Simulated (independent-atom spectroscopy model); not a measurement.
# Characterising PdF4 on paper

What would one expect for PdF4? Wanted: its core-loss edges, its electron mean free paths, its X-ray refractive index and its thin-foil X-ray spectrum.

The numbers are computed with independent-atom spectroscopy model (version 2): independent atoms, textbook formulas over atomic cross sections; no chemical shifts or fine structure; level and line energies, yields and scattering factors come from tables.

## (1) The sample

* formula: PdF4
* density: 4.818 g/cm³ (from a deposited cell)
* molar mass: 182.41 g/mol
* atoms per volume: 79.5 per nm³

```csv
element,atoms (%),mass (%)
Pd,20.0,58.3
F,80.0,41.7
```

## (2) Energy-loss signals

Model: core-loss signal of a thin specimen = atoms x partial cross section (first Born, Dirac-Hartree-Slater continuum), each subshell from its own tabulated edge; single scattering, no white lines; K, p, d and f edges from 35 to 3200 eV, the lower partner alone where a pair is split widely.

Settings:

```json
{
  "elements": ["Pd", "F"],
  "counts": [1, 4],
  "density": 4.818,
  "beam_energy": 80,
  "collection_angle": 10,
  "window": 100
}
```

Units: density in g/cm³, beam_energy in keV, collection_angle in mrad, window in eV.

Result record (digits trimmed):

```text
{
  "status": "converged",
  "edge_element": ["Pd", "Pd", "Pd", "F"],
  "edge_name": ["N23", "M45", "M23", "K"],
  "edge_energy [eV]": [50.9, 335.2, 532.3, 685.4],
  "edge_cross_section [b]": [89727.0, 15007.0, 1691.0, 721.37],
  "edge_signal [% of strongest]": [100.0, 16.726, 1.8847, 3.2158]
}
```

Spectrum (EELS), without widths or background.

```
Pd N23 50.90       100 ################################
Pd M45 335.2      16.7 ####################
Pd M23 532.3      1.88 #####
   F K 685.4      3.22 ########
```
(bars on a logarithmic scale, % of the strongest)

## (3) Electron mean free paths

Model: electron mean free paths: inelastic by TPP-2M with the stated gap parameter, elastic and transport from Dirac partial-wave cross sections of free atoms, attenuation length as the inelastic path times 1 - 0.738 albedo.

Settings:

```json
{
  "elements": ["Pd", "F"],
  "counts": [1, 4],
  "density": 4.818,
  "electron_energy": [100.0, 261.0, 330.0, 700.0, 1200.0, 3000.0, 8000.0, 10000.0],
  "valence_electrons": 38,
  "tpp_gap_parameter": 0.0
}
```

Units: density in g/cm³, electron_energy in eV, tpp_gap_parameter in eV.

Result record (digits trimmed):

```text
{
  "status": "converged",
  "inelastic [nm]": [0.55051, 0.81471, 0.93693, 1.5602, 2.3348, 4.8315, 10.919, 13.194],
  "elastic [nm]": [0.37415, 0.69477, 0.79725, 1.227, 1.6912, 3.0441, 6.0545, 7.0912],
  "transport [nm]": [0.68399, 1.7105, 2.1581, 4.9808, 9.9896, 36.314, 163.66, 231.83],
  "albedo": [0.44594, 0.32264, 0.30272, 0.23852, 0.18944, 0.11742, 0.062544, 0.053848],
  "attenuation_length [nm]": [0.36934, 0.62072, 0.72761, 1.2855, 2.0084, 4.4128, 10.415, 12.67],
  "plasmon_energy [eV]": 28.854
}
```

```csv
energy (eV),inelastic (nm),elastic (nm),transport (nm),3 × attenuation length (nm)
100.0,0.551,0.374,0.684,1.11
261.0,0.815,0.695,1.71,1.86
330.0,0.937,0.797,2.16,2.18
700.0,1.56,1.23,4.98,3.86
1200,2.33,1.69,9.99,6.03
3000,4.83,3.04,36.3,13.2
8000,10.9,6.05,164,31.2
10000,13.2,7.09,232,38.0
```

## (4) δ and β against photon energy

Model: refractive index n = 1 - delta + i beta from Henke atomic scattering factors, independent atoms (rough under about 100 eV); 1/e length of the intensity, critical angle sqrt(2 delta) where beta is under 0.3 delta.

Settings:

```json
{
  "elements": ["Pd", "F"],
  "counts": [1, 4],
  "density": 4.818,
  "photon_energy": [198.0, 277.0, 297.0, 1253.6, 2293.2, 5414.7, 5560.0, 12398.4, 13300.0, 17479.3]
}
```

Units: density in g/cm³, photon_energy in eV.

Result record (digits trimmed):

```text
{
  "status": "converged",
  "delta": [0.012467, 0.0061443, 0.005213, 0.00053495, 0.00016037, 3.0699e-05, 2.9153e-05, 5.836e-06, 5.0632e-06, 2.9103e-06],
  "beta": [0.0028761, 0.0012287, 0.0010107, 0.0001381, 1.6802e-05, 3.0785e-06, 2.7963e-06, 1.3908e-07, 1.0653e-07, 3.7768e-08],
  "attenuation_length [um]": [0.17325, 0.28989, 0.32868, 0.56992, 2.5606, 5.9189, 6.3459, 57.217, 69.634, 149.45],
  "critical_angle [deg]": [9.0473, 6.3515, 5.8504, 1.8741, 1.0261, 0.44895, 0.4375, 0.19575, 0.18233, 0.13823],
  "electron_density [1/A^3]": 1.3044
}
```

The same by photon energy:

```csv
energy (eV),λ (nm),δ,β,β/δ,1/e length (μm)
198.00,6.262,0.0125,0.00288,0.23,0.173
277.00,4.476,0.00614,0.00123,0.20,0.290
297.00,4.175,0.00521,0.00101,0.19,0.329
1253.6,0.9890,5.35e-04,1.38e-04,0.26,0.570
2293.2,0.5407,1.60e-04,1.68e-05,0.10,2.56
5414.7,0.2290,3.07e-05,3.08e-06,0.10,5.92
5560.0,0.2230,2.92e-05,2.80e-06,0.096,6.35
12398,0.1000,5.84e-06,1.39e-07,0.024,57.2
13300,0.09322,5.06e-06,1.07e-07,0.021,69.6
17479,0.07093,2.91e-06,3.78e-08,0.013,149
```

## (5) EDX spectrum in the electron microscope

Model: thin-foil X-ray emission: photons = atoms x relativistic binary-encounter-Bethe cross section (averaged denominator) with Coster-Kronig feeding x tabulated yield and branching; no absorption or detector response; main K, L (from Ca) and M (from Gd) lines over 0.5 percent, close pairs merged.

Settings:

```json
{
  "elements": ["Pd", "F"],
  "counts": [1, 4],
  "density": 4.818,
  "beam_energy": 200.0,
  "range_end": 20
}
```

Units: density in g/cm³, beam_energy in keV, range_end in keV.

Result record (digits trimmed):

```text
{
  "status": "converged",
  "line_element": ["F", "Pd", "Pd", "Pd", "Pd", "Pd", "Pd", "Pd", "Pd"],
  "line_name": ["Ka1+2", "Ll", "Ln", "La1+2", "Lb1", "Lb3+4", "Lb2+15", "Lg1", "Lg2+3"],
  "line_energy [keV]": [0.6768, 2.5034, 2.6604, 2.8381, 2.9903, 3.0625, 3.1718, 3.3288, 3.5532],
  "line_intensity [% of strongest]": [100.0, 1.6832, 0.50045, 45.035, 16.727, 3.8843, 3.649, 1.3914, 0.6772]
}
```

Spectrum (EDX); heights are relative areas.

```
 F Kα1+2 0.6768       100 ################################
    Pd Lℓ 2.503      1.68 #
    Pd Lη 2.660     0.500 
 Pd Lα1+2 2.838      45.0 ##############
   Pd Lβ1 2.990      16.7 #####
 Pd Lβ3+4 3.062      3.88 #
Pd Lβ2+15 3.172      3.65 #
   Pd Lγ1 3.329      1.39 
 Pd Lγ2+3 3.553     0.677
```
(% of the strongest)

## (6) Results

```
                    quantity                value
         strongest loss edge     Pd N23, 50.90 eV
   inelastic path at 1200 eV              2.33 nm
    attenuation length there              2.01 nm
free-electron plasmon energy              28.9 eV
            δ, β at 17479 eV   2.91e-06, 3.78e-08
      1/e length at 17479 eV               149 μm
        critical angle there               0.138°
    strongest thin-foil line  F Kα1+2, 0.6768 keV
```

In words: In the loss spectrum the strongest is Pd N23 at 50.90 eV; Pd gives 97 % of the summed signal with 20 % of the atoms. At 1200 eV, 95 % of a signal at normal exit comes from the top 6.0 nm (three attenuation lengths). Above that the inelastic path grows about as energy to the power 0.82. With the gap parameter at zero the paths are too short if the compound is an insulator. From 198.0 to 17479 eV the 1/e length grows by a factor of 860. The strongest feature of the thin-foil spectrum is F Kα1+2 at 0.6768 keV. With 80 % of the atoms, F carries 58 % of the listed signal. These are estimates from free-atom data; close to edges a real sample differs.
